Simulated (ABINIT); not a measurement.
# HfB (Fm-3m) in ABINIT: convergence with cutoff

Aim: find how far cutoff must go before the results for HfB settle, at BLYP. This setting moves, with any that are tied to it; all else stays.

Program: ABINIT 10.8.3 (patched build). These are calculated values, not measurements. Logs are shortened: lines on timing, memory, paths and dates and some standing lists are left out, and cuts for length are marked. The log counts tension as positive stress, the text compression.

**1. The crystal as given**

It takes space group Fm-3m (No. 225, cubic). Conventional cell: a = 4.620 Å, b = 4.620 Å, c = 4.620 Å, α = 90.00°, β = 90.00°, γ = 90.00°. Around Hf (site symmetry m-3m) lie 6 B at 2.31 Å. Around B (site symmetry m-3m) lie 6 Hf at 2.31 Å.

**2. With cutoff 7.5 Ha**

Contents of run.abi:

```
# Pseudopotentials
pp_dirpath "./"
pseudos "Hf.GGA_PBE-JTH.xml, B.GGA_PBE-JTH.xml"

# Structure
acell 3.2668333291 3.2668333291 3.2668333291 Angstrom
rprim
     0.0000000000     0.7071067812     0.7071067812
     0.7071067812     0.0000000000     0.7071067812
     0.7071067812     0.7071067812     0.0000000000
ntypat 2
znucl 72 5
natom 2
typat 1 2
xred
     0.5000000000     0.5000000000     0.5000000000
     0.0000000000     0.0000000000     0.0000000000

# Plane-wave basis
ecut 7.5
pawecutdg 52.4
pawxcdev 0

# k points
kptopt 1
ngkpt 10 10 10
nshiftk 1
shiftk 0.0 0.0 0.0

# Exchange and correlation
ixc -106131

# Bands and occupations
nband 12
occopt 4
tsmear 0.05 eV

# SCF cycle
nstep 100
tolvrs 1.0e-9

# Output
iomode 3
prtwf 0
prtden 0
prteig 0
prtebands 0
```

Potentials or basis: JTH PAW PBE v2.0.

The run is started by

```console
$ abinit run.abi > log 2>&1
```

It took 6.6 s on 1 thread of Arm Neoverse V1, shared host; peak memory 0.11 GiB.

The run converged. Its results:

```
Free energy                                           : -1436.4580 eV
Band gap on the k mesh                                : none (metal or under the smearing width)
Valence electrons inside the program's atomic spheres : Hf 9.78; B 1.89
```

**3. With cutoff 9.5 Ha**

Changes to run.abi since step 2:

```diff
@@ -19,3 +19,3 @@
 # Plane-wave basis
-ecut 7.5
+ecut 9.5
 pawecutdg 52.4
```

Potentials or basis: JTH PAW PBE v2.0.

The run is started by

```console
$ abinit run.abi > log 2>&1
```

Run time: 7.7 s. Hardware: 1 thread of Arm Neoverse V1, shared host; peak memory 0.11 GiB.

It converged, with:

```yaml
Free_energy: -1436.9953 eV
Band_gap_on_the_k_mesh: none (metal or under the smearing width)
Valence_electrons_inside_the_program's_atomic_spheres: Hf 9.78; B 1.89
```

**4. With cutoff 11.5 Ha**

Changes to run.abi since step 3:

```diff
@@ -19,3 +19,3 @@
 # Plane-wave basis
-ecut 9.5
+ecut 11.5
 pawecutdg 52.4
```

The run is started by

```console
$ abinit run.abi > log 2>&1
```

It took 9.2 s on 1 thread of Arm Neoverse V1, shared host; peak memory 0.12 GiB.

It converged, with:

```
Free energy                                           : -1437.0714 eV
Band gap on the k mesh                                : none (metal or under the smearing width)
Valence electrons inside the program's atomic spheres : Hf 9.78; B 1.89
```

**5. With cutoff 13.5 Ha**

Changes to run.abi since step 4:

```diff
@@ -19,3 +19,3 @@
 # Plane-wave basis
-ecut 11.5
+ecut 13.5
 pawecutdg 52.4
```

The run is started by

```console
$ abinit run.abi > log 2>&1
```

Wall time 11 s (1 thread of Arm Neoverse V1, shared host); peak memory 0.12 GiB.

It converged, with:

| Property | Result |
| --- | --- |
| Free energy | -1437.1402 eV |
| Band gap on the k mesh | none (metal or under the smearing width) |
| Valence electrons inside the program's atomic spheres | Hf 9.78; B 1.89 |

**6. With cutoff 16 Ha**

Changes to run.abi since step 5:

```diff
@@ -19,3 +19,3 @@
 # Plane-wave basis
-ecut 13.5
+ecut 16.0
 pawecutdg 52.4
```

Potentials or basis: JTH PAW PBE v2.0.

The run is started by

```console
$ abinit run.abi > log 2>&1
```

Wall time 12 s (1 thread of Arm Neoverse V1, shared host); peak memory 0.12 GiB.

Results (log left out):

- Free energy: -1437.1959 eV
- Band gap on the k mesh: none (metal or under the smearing width)
- Valence electrons inside the program's atomic spheres: Hf 9.78; B 1.89

**7. With cutoff 19 Ha**

Changes to run.abi since step 6:

```diff
@@ -19,3 +19,3 @@
 # Plane-wave basis
-ecut 16.0
+ecut 19.0
 pawecutdg 52.4
```

The run is started by

```console
$ abinit run.abi > log 2>&1
```

It took 17 s on 1 thread of Arm Neoverse V1, shared host; peak memory 0.13 GiB.

Results (log left out):

| Property | Result |
| --- | --- |
| Free energy | -1437.2093 eV |
| Pressure | 37.5 GPa |
| Band gap on the k mesh | none (metal or under the smearing width) |
| Valence electrons inside the program's atomic spheres | Hf 9.78; B 1.89 |

**8. With cutoff 22 Ha**

Changes to run.abi since step 7:

```diff
@@ -19,3 +19,3 @@
 # Plane-wave basis
-ecut 19.0
+ecut 22.0
 pawecutdg 52.4
```

The run is started by

```console
$ abinit run.abi > log 2>&1
```

Run time: 20 s. Hardware: 1 thread of Arm Neoverse V1, shared host; peak memory 0.13 GiB.

It converged, with:

```
Free energy                                           : -1437.2202 eV
Pressure                                              : 37.3 GPa
Band gap on the k mesh                                : none (metal or under the smearing width)
Valence electrons inside the program's atomic spheres : Hf 9.78; B 1.89
```

**9. With cutoff 25.5 Ha**

Changes to run.abi since step 8:

```diff
@@ -19,3 +19,3 @@
 # Plane-wave basis
-ecut 22.0
+ecut 25.5
 pawecutdg 52.4
```

Potentials or basis: JTH PAW PBE v2.0.

The run is started by

```console
$ abinit run.abi > log 2>&1
```

Wall time 23 s (1 thread of Arm Neoverse V1, shared host); peak memory 0.13 GiB.

The run converged. Its results:

| Quantity | Value |
| --- | --- |
| Free energy | -1437.2288 eV |
| Pressure | 37.6 GPa |
| Band gap on the k mesh | none (metal or under the smearing width) |
| Valence electrons inside the program's atomic spheres | Hf 9.78; B 1.89 |

**10. With cutoff 30.5 Ha**

Changes to run.abi since step 9:

```diff
@@ -19,3 +19,3 @@
 # Plane-wave basis
-ecut 25.5
+ecut 30.5
 pawecutdg 52.4
```

Potentials or basis: JTH PAW PBE v2.0.

The run is started by

```console
$ abinit run.abi > log 2>&1
```

run.abo:

```text
.Version 10.8.3 of ABINIT
 Symmetries : space group Fm -3 m (#225); Bravais cF (face-center cubic)
================================================================================
 Values of the parameters that define the memory need of the present run
     intxc =       0    ionmov =       0      iscf =      17    lmnmax =      18
     lnmax =       6     mgfft =      32  mpssoang =       3    mqgrid =    3001
     natom =       2  nloc_mem =       2    nspden =       1   nspinor =       1
    nsppol =       1      nsym =      48    n1xccc =       1    ntypat =       2
    occopt =       4   xclevel =       2
       mpw =        1353          nfft =       32768          nkpt =          47
 PAW method is used; the additional fine FFT grid is defined by:
   mgfftf=        45    nfftf =     91125
================================================================================
================================================================================

--------------------------------------------------------------------------------
------------- Echo of variables that govern the present computation ------------
--------------------------------------------------------------------------------
 -outvars: echo values of preprocessed input variables --------
            acell      6.1734202910E+00  6.1734202910E+00  6.1734202910E+00 Bohr
              amu      1.78490000E+02  1.08110000E+01
             ecut      3.05000000E+01 Hartree
              ixc     -106131
         kptrlatt       10    0    0      0   10    0      0    0   10
          kptrlen      6.17342029E+01
            natom           2
            nband          12
            ngfft          32      32      32
          ngfftdg          45      45      45
             nkpt          47
            nstep         100
             nsym          48
           ntypat           2
           occopt           4
        pawecutdg      5.24000000E+01 Hartree
         pawxcdev           0
           prtden           0
        prtebands           0
           prteig           0
            prtwf           0
            rprim      0.0000000000E+00  7.0710678120E-01  7.0710678120E-01
                       7.0710678120E-01  0.0000000000E+00  7.0710678120E-01
                       7.0710678120E-01  7.0710678120E-01  0.0000000000E+00
          spgroup         225
           tolvrs      1.00000000E-09
           tsmear      1.83746611E-03 Hartree
            typat      1  2
           useylm           1
           xangst      2.3100000001E+00  2.3100000001E+00  2.3100000001E+00
                       0.0000000000E+00  0.0000000000E+00  0.0000000000E+00
            xcart      4.3652673510E+00  4.3652673510E+00  4.3652673510E+00
                       0.0000000000E+00  0.0000000000E+00  0.0000000000E+00
             xred      5.0000000000E-01  5.0000000000E-01  5.0000000000E-01
                       0.0000000000E+00  0.0000000000E+00  0.0000000000E+00
            znucl       72.00000    5.00000

================================================================================

 chkinp: Checking input parameters for consistency.

[... 114 lines left out ...]

 Mean square residual over all n,k,spin=   18.891E-08; max=  70.773E-06
 reduced coordinates (array xred) for    2 atoms
       0.500000000000      0.500000000000      0.500000000000
       0.000000000000      0.000000000000      0.000000000000
 rms dE/dt=  0.0000E+00; max dE/dt=  0.0000E+00; dE/dt below (all hartree)
    1       0.000000000000      0.000000000000      0.000000000000
    2       0.000000000000      0.000000000000      0.000000000000

 cartesian coordinates (angstrom) at end:
    1      2.31000000005678     2.31000000005678     2.31000000005678
    2      0.00000000000000     0.00000000000000     0.00000000000000

 cartesian forces (hartree/bohr) at end:
    1     -0.00000000000000    -0.00000000000000    -0.00000000000000
    2     -0.00000000000000    -0.00000000000000    -0.00000000000000
 frms,max,avg= 0.0000000E+00 0.0000000E+00   0.000E+00  0.000E+00  0.000E+00 h/b

 cartesian forces (eV/Angstrom) at end:
    1     -0.00000000000000    -0.00000000000000    -0.00000000000000
    2     -0.00000000000000    -0.00000000000000    -0.00000000000000
 frms,max,avg= 0.0000000E+00 0.0000000E+00   0.000E+00  0.000E+00  0.000E+00 e/A
 length scales=  6.173420290987  6.173420290987  6.173420290987 bohr
              =  3.266833329100  3.266833329100  3.266833329100 angstroms
 Fermi (or HOMO) energy (hartree) =  -0.00311   Average Vxc (hartree)=  -0.43153
 Eigenvalues (hartree) for nkpt=  47  k points:
 kpt#   1, nband= 12, wtk=  0.00100, kpt=  0.0000  0.0000  0.0000 (reduced coord)
  -2.20542   -1.04848   -1.04848   -1.04848   -0.34959    0.07865    0.07865    0.07865
   0.13999    0.13999    0.14002    0.15049
      occupation numbers for kpt#   1
   2.00000    2.00000    2.00000    2.00000    2.00000    0.00000    0.00000    0.00000
   0.00000    0.00000    0.00000    0.00000
 prteigrs : prtvol=0 or 1, do not print more k-points.

--- !EnergyTerms
iteration_state     : {dtset: 1, }
comment             : Components of total free energy in Hartree
kinetic             :  7.31752534205729E+00
hartree             :  5.82760108949772E+00
xc                  : -1.01315382224575E+01
Ewald energy        : -4.46676344392702E+01
psp_core            :  8.74796801409854E+00
local_psp           : -8.73798489044303E-02
PAW spherical_terms : -1.98237708388467E+01
internal            : -5.28172289038253E+01
'-kT*entropy'       : -2.19490880963670E-05
total_energy        : -5.28172508529134E+01
total_energy_eV     : -1.43723061340949E+03
...

--- !EnergyTermsDC
iteration_state     : {dtset: 1, }
comment             : '"Double-counting" decomposition of free energy'
band_energy         : -1.15024469666307E+01
Ewald energy        : -4.46676344392702E+01
psp_core            :  8.74796801409854E+00
xc_dc               : -1.06391521513092E+01
PAW spherical_terms :  5.24404045093426E+00
internal            : -5.28172250921773E+01
'-kT*entropy'       : -2.19490880963670E-05
total_energy_dc     : -5.28172470412654E+01
total_energy_dc_eV  : -1.43723050968927E+03
...

--- !EnergyTermsWithPAWCore
iteration_state     : {dtset: 1, }
comment             : 'Components of total free energy, including PAW core contributions'
Total energy        : -1.51042177049537E+04
Total energy DC     : -1.51042177011421E+04
Total energy (eV)   : -4.11006701912880E+05
Total energy DC (eV): -4.11006701809160E+05
...

 Cartesian components of stress tensor (hartree/bohr^3)
  sigma(1 1)= -1.27798785E-03  sigma(3 2)=  0.00000000E+00
  sigma(2 2)= -1.27798785E-03  sigma(3 1)=  0.00000000E+00
  sigma(3 3)= -1.27798785E-03  sigma(2 1)=  0.00000000E+00

-Cartesian components of stress tensor (GPa)         [Pressure=  3.7600E+01 GPa]
- sigma(1 1)= -3.75997006E+01  sigma(3 2)=  0.00000000E+00
- sigma(2 2)= -3.75997006E+01  sigma(3 1)=  0.00000000E+00
- sigma(3 3)= -3.75997006E+01  sigma(2 1)=  0.00000000E+00

== END DATASET(S) ==============================================================
================================================================================

 -outvars: echo values of variables after computation  --------
            acell      6.1734202910E+00  6.1734202910E+00  6.1734202910E+00 Bohr
           etotal     -5.2817247041E+01
            fcart     -0.0000000000E+00 -0.0000000000E+00 -0.0000000000E+00
                      -0.0000000000E+00 -0.0000000000E+00 -0.0000000000E+00
            rprim      0.0000000000E+00  7.0710678120E-01  7.0710678120E-01
                       7.0710678120E-01  0.0000000000E+00  7.0710678120E-01
                       7.0710678120E-01  7.0710678120E-01  0.0000000000E+00
           strten     -1.2779878461E-03 -1.2779878461E-03 -1.2779878461E-03
                       0.0000000000E+00  0.0000000000E+00  0.0000000000E+00
           xangst      2.3100000001E+00  2.3100000001E+00  2.3100000001E+00
                       0.0000000000E+00  0.0000000000E+00  0.0000000000E+00
             xred      5.0000000000E-01  5.0000000000E-01  5.0000000000E-01
                       0.0000000000E+00  0.0000000000E+00  0.0000000000E+00
 Calculation completed.
```

Run time: 28 s. Hardware: 1 thread of Arm Neoverse V1, shared host; peak memory 0.14 GiB.

Results:

- Free energy: -1437.2305 eV
- Pressure: 37.6 GPa
- Band gap on the k mesh: none (metal or under the smearing width)
- Valence electrons inside the program's atomic spheres: Hf 9.78; B 1.89

**11. The series at a glance**

```
 cutoff  energy less the tightest run (meV/atom)  SCF cycles  CPU time (s)  peak memory (GiB)
 7.5 Ha                                   386.27           9           6.6               0.11
 9.5 Ha                                   117.63           9           7.7               0.11
11.5 Ha                                    79.56          10           9.2               0.12
13.5 Ha                                    45.14           9            11               0.12
  16 Ha                                    17.30           9            12               0.12
  19 Ha                                    10.62          11            17               0.13
  22 Ha                                     5.17          10            20               0.13
25.5 Ha                                     0.85          11            23               0.13
30.5 Ha                                     0.00          12            28               0.14
```

Against the tightest run, the energy stays within 1 meV/atom from 25.5 Ha on. The tightest run that finished is the yardstick and may itself not be fully converged.

Caveats: the pressure on the cell as given is tens of GPa; the PAW data sets were made with another functional, which shifts forces and pressure a little.
